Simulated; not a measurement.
# Si: symmetry broken, then relaxed, part 3 of 4

This session takes Si and sets out to disturb the structure and relax it again.

DFT PBE+D3(BJ), scalar-relativistic, plane waves, PAW.

**8. The undisturbed cell**

File input.yaml:

```yaml
crystal:
  lattice:
    - [-1.6195617313, 1.6195617313, 1.3095711304]
    - [1.6195617313, -1.6195617313, 1.3095711304]
    - [1.6195617313, 1.6195617313, -1.3095711304]
  atoms:
    - { symbol: Si, position: [0.0, 0.0, 0.0] }
basis:
  ecutwfc: 420
kpoints:
  mp_grid: { grid: [16, 16, 16] }
hamiltonian:
  xc: pbe
  dispersion: d3bj
scf:
  occupations: { method: gaussian, width: 0.15 }
output:
  forces: true
  stress: true
  eigenvalues: true
  write_density: true
  write_potential: true
  elf: true
  volumetric_format: npy
```

On the command line:

```console
$ dft run input.yaml --threads 1 --pin off --max-ram 2560MiB --backend cpu --events-out ev --progress --plain --runs-dir out
```

Standard output:

```text
Warning: RAYON_NUM_THREADS=1 ignored (pool sized by the plan → 1); use --threads N
Engine: dft, aarch64-unknown-linux-gnu
Pseudopotentials: kind: paw
Pseudopotential: Si, paw, valence charge 4, recommended cutoff 420 eV (normal), Si.paw
Functional definition: PBE
  parameter kappa = 0.804
  parameter beta = 0.06672455060314922
  exchange = pbe_x(kappa = kappa, mu = beta*pi^2/3)
  correlation = pbe_c(beta = beta)
Crystal: 1 atoms, lattice volume = 13.740 Å³
Basis set: ecut = 420 eV, 273 PW (Γ), exchange–correlation on 36×36×36 points (8 copies of the dense FFT grid, shifted against one another)
Bands: 6, of which v1, the nominal top of the filled ones, is band 2 counted from 1 (1 counted from 0)
Symmetry: 16 space group operations
Space group: I4/mmm (ITA 139), of the structure as read, at distance tolerance 2.4e-5 Å
k-points: 349 of 4096
Non-local potential: Si, projectors of the file, l = 0: 2, l = 1: 2, l = 2: 2
PAW form: soft (Blöchl's): semilocal exchange-correlation on the pseudo side does not see the compensation charge
PAW one-centre angular grid: Si, 110 points (default); XC on 64 Gauss nodes
Initial density: superposition of atomic densities (neutral atoms: chi_scale 0, normalization atom), corrected by the library's trained network
Initial wavefunctions: pseudopotential atomic-orbital guess
Functional: x = pbe(κ = 0.804, μ = 0.2195149727645171), c = pbe(β = 0.06672455060314922)
SCF iter   1: F=—  HF=-635.777411 eV  |F-HF|=—  |Δ(HF+E_count)|=         —  Δρ=1.71e-3  dr2=2.15e-4  ethr=1.77e-3  ⟨swp⟩=4.9  Hψ=19581  notcnv=0
preconditioner: auto → none  [metal: Δε(μ)=0.016 eV  Ē_g=14.225 eV  σ=0.150 eV  W_gap=0.06  n_scr=0 (ndim 8)  ℏωp=20.0 eV  f_vac=0.000  D(μ)=0.37/eV (n_scr^D=0)]
SCF iter   2: F=—  HF=-635.777503 eV  |F-HF|=—  |Δ(HF+E_count)|=   9.26e-5  Δρ=8.55e-4  dr2=5.14e-5  ethr=5.38e-6  ⟨swp⟩=1.9  Hψ=5224  notcnv=0
SCF iter   3: F=—  HF=-635.777539 eV  |F-HF|=—  |Δ(HF+E_count)|=   3.56e-5  Δρ=6.40e-5  dr2=4.57e-7  ethr=1.29e-6  ⟨swp⟩=2.0  Hψ=2694  notcnv=0
iter 4 did not close the SCF: its close was put off for the readings that it lacked (scf_convergence_deferred on its scf_iter line)
SCF iter   4: F=-635.777539 eV  HF=-635.777539 eV  |F-HF|=7.52e-9  |Δ(HF+E_count)|=   1.51e-7  Δρ=2.37e-5  dr2=4.18e-8  ethr=1.14e-8  ⟨swp⟩=1.0  Hψ=2041  notcnv=0
iter 5 did not close the SCF: its close was put off for the readings that it lacked (scf_convergence_deferred on its scf_iter line)
SCF iter   5: F=-635.777539 eV  HF=-635.777539 eV  |F-HF|=1.16e-10  |Δ(HF+E_count)|=   1.09e-8  Δρ=1.50e-6  dr2=2.61e-10  ethr=1.05e-9  ⟨swp⟩=2.0  Hψ=2706  notcnv=0
SCF iter   6: F=-635.777539 eV  HF=-635.777539 eV  |F-HF|=3.07e-12  |Δ(HF+E_count)|=  1.50e-10  Δρ=2.54e-7  dr2=7.07e-12  ethr=6.53e-12  ⟨swp⟩=4.1  Hψ=8066  notcnv=0
SCF 1 converged in 6 iterations: F = -635.777539 eV  dr2 = 7.07e-12
SCF converged after 6 iterations
Free energy (F): -635.777539 eV
Harris-Foulkes:  -635.777539 eV  (|F-HF|=3.07e-12)
Internal energy: -635.773360 eV  (E = F + TS)
E sigma→0 (E₀):  -635.775449 eV
Entropy (-TS):   -0.004179 eV (-4.179 meV/atom)
Fermi energy:    11.364773 eV
--- Per-component energies (eV) ---
  E_band       = 22.057443
  E_kinetic    = 42.270014
  E_local      = 3.980011  (includes V_loc(G=0)·N_el)
  E_nonlocal   = 25.393141
  E_hartree    = 0.452689
  E_xc         = -56.496696
  E_vxc        = -48.482859  (∫ρ·V_xc dr)
  E_paw        = -512.266730  (= ΣΔE_a)
  E_vpaw       = -2.008250  (= ΣTr[D̂ρ^β])
  E_aug_tail   = 0.000006  (compensation charges beyond the density's cutoff)
  E_ewald      = -138.653313
  E_disp       = -0.452483  (pairwise vdW)
  E_smearing   = -0.004179  (= −TS)
  E_closure    = 0.000000  (closes the sum)
  Σ components = -635.777539   (vs F -635.777539, Δ=0.00e0)
--- Forces (eV/Å), atoms counted from 1 ---
  atom   1  Si     0.00000000     0.00000000    -0.00000000
  max |Σ_I F_I| component: 1.97e-31 eV/Å
--- Stress (GPa, compression-positive) ---
       -0.220942       0.000000      -0.000000
        0.000000      -0.220942      -0.000000
        0.000000       0.000000       0.022621
  P = ⅓ Tr σ = -0.1398 GPa (-1.398 kbar)
--- Band table (eV; the first three rows and the last of 349) ---
  k-point 0: bands = ["-3.5077", "20.9536", "21.7063", "21.7063", "24.4084", "25.6869"]
  k-point 1: bands = ["-3.3999", "18.9963", "21.7739", "22.7731", "24.8387", "24.9691"]
  k-point 2: bands = ["-3.0768", "16.4635", "21.9705", "23.2707", "23.7712", "25.9058"]
  k-point 348: bands = ["8.9336", "8.9336", "9.9452", "12.4743", "15.7588", "18.1553"]
```

It took 2.8 s on 1 thread of Arm Neoverse V2, shared host; peak memory 0.29 GiB.

The maps below are laid out on this run's own conventional cell (a, b, c = 3.239, 3.239, 2.619 Å).

Density in a lattice plane of the grid's cell (edges 3.24 and 2.62 Å, at 0.000 of the third edge), which holds Si.

Ten even steps from '0' (0.05 e/Å³) to '9' (0.39 e/Å³):
```
013579986543334568997531
335789976543334567998753
667899876443334467899876
999999765433333456799999
999988765433333456788999
999877654433333445677899
888766554333333345566788
877766544333333344566777
888766554333333345566788
999877654433333445677899
999988765433333456788999
999999765433333456799999
667899876443334467899876
335789976543334567998753
013579986543334568997531
002478986543334568987420
```
Columns run along the first of these edges and rows up along the second, over one cell in 24 and 16 even steps from the bottom left corner. Atoms in the plane (fractional): Si at (0.00, 0.00).

ELF in the same plane.

Ten even steps from ' ' (0.18) to '@' (0.70):
```
**==----==**####**--..      ..--**####**==----==
------==**##%%##++--..      ..--++##%%##**==----
----==**##%%%%##++--..      ..--++##%%%%##**==--
++****##%%%%##**==::..      ..::==**##%%%%##****
##%%%%%%%%##**++--::..      ..::--++**##%%%%%%%%
%%%%######**++--::..          ..::--++**######%%
####****++==--::....          ....::--==++****##
******++++==--::....          ....::--==++++****
####****++==--::....          ....::--==++****##
%%%%######**++--::..          ..::--++**######%%
##%%%%%%%%##**++--::..      ..::--++**##%%%%%%%%
++****##%%%%##**==::..      ..::==**##%%%%##****
----==**##%%%%##++--..      ..--++##%%%%##**==--
------==**##%%##++--..      ..--++##%%##**==----
**==----==**####**--..      ..--**####**==----==
@@##==--==**####**==::      ::==**####**==--==##
```
Columns run along the first of these edges and rows up along the second, over one cell in 24 and 16 even steps from the bottom left corner. Atoms in the plane (fractional): Si at (0.00, 0.00).

Both are smooth fields of the valence electrons: close to the nuclei they are not physical.

The highest ELF values outside the cores: 0.72 on the Si–Si line, 0.9 Å from Si; 0.62 in the shell around Si, 0.9 Å from Si.

Reference values: F = -635.7775 eV; pressure -0.14 GPa; largest force 0.000 eV/Å; gap on the mesh none (metal).

**9. The same system, input altered**

input.yaml, as its differences from that of step 8:

```diff
@@ -16,9 +16,6 @@
   occupations: { method: gaussian, width: 0.15 }
+  max_iter: 3
 output:
   forces: true
+  eigenvalues: true
   stress: true
-  eigenvalues: true
-  write_density: true
-  write_potential: true
-  elf: true
-  volumetric_format: npy
```

On the command line:

```console
$ dft run input.yaml --threads 1 --pin off --max-ram 2560MiB --backend cpu --events-out ev --progress --plain --runs-dir out
```

Standard output:

```text
Warning: RAYON_NUM_THREADS=1 ignored (pool sized by the plan → 1); use --threads N
Engine: dft, aarch64-unknown-linux-gnu
Pseudopotentials: kind: paw
Pseudopotential: Si, paw, valence charge 4, recommended cutoff 420 eV (normal), Si.paw
Functional definition: PBE
  parameter kappa = 0.804
  parameter beta = 0.06672455060314922
  exchange = pbe_x(kappa = kappa, mu = beta*pi^2/3)
  correlation = pbe_c(beta = beta)
Crystal: 1 atoms, lattice volume = 13.740 Å³
Basis set: ecut = 420 eV, 273 PW (Γ), exchange–correlation on 36×36×36 points (8 copies of the dense FFT grid, shifted against one another)
Bands: 6, of which v1, the nominal top of the filled ones, is band 2 counted from 1 (1 counted from 0)
Symmetry: 16 space group operations
Space group: I4/mmm (ITA 139), of the structure as read, at distance tolerance 2.4e-5 Å
k-points: 349 of 4096
Non-local potential: Si, projectors of the file, l = 0: 2, l = 1: 2, l = 2: 2
PAW form: soft (Blöchl's): semilocal exchange-correlation on the pseudo side does not see the compensation charge
PAW one-centre angular grid: Si, 110 points (default); XC on 64 Gauss nodes
Initial density: superposition of atomic densities (neutral atoms: chi_scale 0, normalization atom), corrected by the library's trained network
Initial wavefunctions: pseudopotential atomic-orbital guess
Functional: x = pbe(κ = 0.804, μ = 0.2195149727645171), c = pbe(β = 0.06672455060314922)
SCF iter   1: F=—  HF=-635.777427 eV  |F-HF|=—  |Δ(HF+E_count)|=         —  Δρ=1.74e-3  dr2=2.30e-4  ethr=1.77e-3  ⟨swp⟩=3.1  Hψ=31883  notcnv=0
preconditioner: auto → none  [metal: Δε(μ)=0.016 eV  Ē_g=14.225 eV  σ=0.150 eV  W_gap=0.06  n_scr=0 (ndim 8)  ℏωp=20.0 eV  f_vac=0.000  D(μ)=0.37/eV (n_scr^D=0)]
SCF iter   2: F=—  HF=-635.777502 eV  |F-HF|=—  |Δ(HF+E_count)|=   7.44e-5  Δρ=8.37e-4  dr2=4.73e-5  ethr=5.75e-6  ⟨swp⟩=2.0  Hψ=12212  notcnv=0
SCF iter   3: F=—  HF=-635.777539 eV  |F-HF|=—  |Δ(HF+E_count)|=   3.67e-5  Δρ=5.24e-5  dr2=1.21e-7  ethr=1.18e-6  ⟨swp⟩=2.0  Hψ=11405  notcnv=0
Error: did not converge after 3 iterations: dr2 = 1.21e-7 (threshold 1.00e-7), under the density mixer `msr1`, which `scf.mixing.algorithm: auto` chose by the deck's other keys (type `scf.mixing.algorithm: msr1` to keep it); raise `scf.max_iter`, which need not help a stalled SCF, or adjust the mixing (`scf.mixing`) or, under a smearing, its width (`scf.occupations.width`, in either direction: another width is another result); this SCF holds its density and magnetisation to the symmetry operations that it keeps, and cannot end on a state that breaks one of them: if the state sought breaks one, re-run with `crystal.symmetry.detect: false`, without `crystal.symmetry.time_reversal: true`, on a non-collinear deck whose state breaks time reversal, with `crystal.symmetry.time_reversal: false` beside it (there exact exchange or a DFT+U term alone can polarise the run; a magnetic state wants starting moments), where the deck allows it (that run may end on another state, and need not converge either); this run sums exchange and correlation on more points than the dense box has (`basis.xc_grid`), where a deck that converges on the dense box may not converge: try another level (where the key is left out runs that use forces, runs that use the stress, dielectric runs by a finite field, finite-displacement phonons, runs of phonons.displacement_patterns under a GGA or a meta-GGA, phonons by method: dfpt, dielectric runs by the response, runs on support functions, runs on PAW files under a meta-GGA or a hybrid on one, runs at kind: all_electron or under a hybrid on a GGA, runs under a text's formulas of a gradient, and runs on PAW files that evaluate rPW86 or Becke's exchange or LYP's correlation can take a finer level, which can go by the root key accuracy; a number is taken as typed), or, where it is served, `1`, the dense box, on which forces and the stress change with where the atoms sit on the grid; a lower level also moves a field's Born charges, by the response (dielectric, § Limitations, in the input reference) or by a finite field; under a meta-GGA, try another mixer (`scf.mixing.algorithm: anderson` or `broyden`); mind that the stability of the state on which such a run converges can go unchecked at the default of `scf.lower_state_search`; see `basis.xc_grid`, Limitations — the other mixer that `auto` picks from is left to try (`scf.mixing.algorithm: broyden`); it can need more iterations, either can converge an SCF that the other leaves open, and the two can end on different states; the input reference at `scf.mixing.algorithm` says more, and from which start to try it
```

Run time: 1.8 s. Hardware: 1 thread of Arm Neoverse V2, shared host; peak memory 0.26 GiB.

Convergence of the two runs. The quantity is the density residual dr2, in eV.

| cycle | this run | step 8 |
| --- | --- | --- |
| 1 | 2.3e-4 | 2.1e-4 |
| 2 | 4.7e-5 | 5.1e-5 |
| 3 | 1.2e-7 | 4.6e-7 |
| 4 | - | 4.2e-8 |
| 5 | - | 2.6e-10 |
| 6 | - | 7.1e-12 |

**10. Why it ended so**

The SCF did not converge in 3 cycles. The density residual dr2 fell from 2.3e-4 to 1.2e-7 eV (threshold 1.0e-7) and was still falling. Nothing that it prints is a result.

Look at the input: scf.max_iter is 3. The limit on iterations ended the loop before it was done.

Remedy: delete scf.max_iter (the default then holds).

**11. The disturbance**

Cell sheared at random, sigma 0.01. Displacements in the unstrained cell, with the mean shift removed:

| atom | ux (Å) | uy (Å) | uz (Å) |
| --- | --- | --- | --- |
| Si1 | 0.000 | 0.000 | 0.000 |

Strain (xx, yy, zz, yz, xz, xy; engineering shear): (-0.0140, 0.0116, 0.0024, 0.0166, 0.0088, 0.0056).

**12. The disturbed cell, one point**

File input.yaml:

```yaml
crystal:
  lattice:
    - [-1.5866209193, 1.6446215967, 1.3190550917]
    - [1.5980913818, -1.6229399081, 1.3064267506]
    - [1.5956873621, 1.6320063509, -1.2922410972]
  atoms:
    - { symbol: Si, position: [0.0, 0.0, 0.0] }
basis:
  ecutwfc: 420
kpoints:
  mp_grid: { grid: [16, 16, 16] }
hamiltonian:
  xc: pbe
  dispersion: d3bj
scf:
  occupations: { method: gaussian, width: 0.15 }
output:
  forces: true
  stress: true
  eigenvalues: true
```

On the command line:

```console
$ dft run input.yaml --threads 1 --pin off --max-ram 2560MiB --backend cpu --events-out ev --progress --plain --runs-dir out
```

Standard output (excerpt; [...] marks lines left out):

```text
Warning: RAYON_NUM_THREADS=1 ignored (pool sized by the plan → 1); use --threads N
[...]
Pseudopotentials: kind: paw
Pseudopotential: Si, paw, valence charge 4, recommended cutoff 420 eV (normal), Si.paw
Functional definition: PBE
[...]
Crystal: 1 atoms, lattice volume = 13.736 Å³
Basis set: ecut = 420 eV, 273 PW (Γ), exchange–correlation on 36×36×36 points (8 copies of the dense FFT grid, shifted against one another)
[...]
Entropy (-TS):   -0.004159 eV (-4.159 meV/atom)
Fermi energy:    11.377521 eV
[...]
--- Forces (eV/Å), atoms counted from 1 ---
  atom   1  Si     0.00000000     0.00000000     0.00000000
[...]
--- Stress (GPa, compression-positive) ---
        1.960702      -0.793631      -0.280556
       -0.793631      -1.485682      -0.875063
       -0.280556      -0.875063      -0.413053
  P = ⅓ Tr σ = 0.0207 GPa (0.207 kbar)
--- Band table (eV; the first three rows and the last of 2052) ---
  k-point 0: bands = ["-3.5049", "21.0140", "21.6317", "21.9084", "24.4501", "25.6012"]
[...]
```

It took 9.9 s on 1 thread of Arm Neoverse V2, shared host; peak memory 0.5 GiB.

(Part 3 of 4 ends here.)
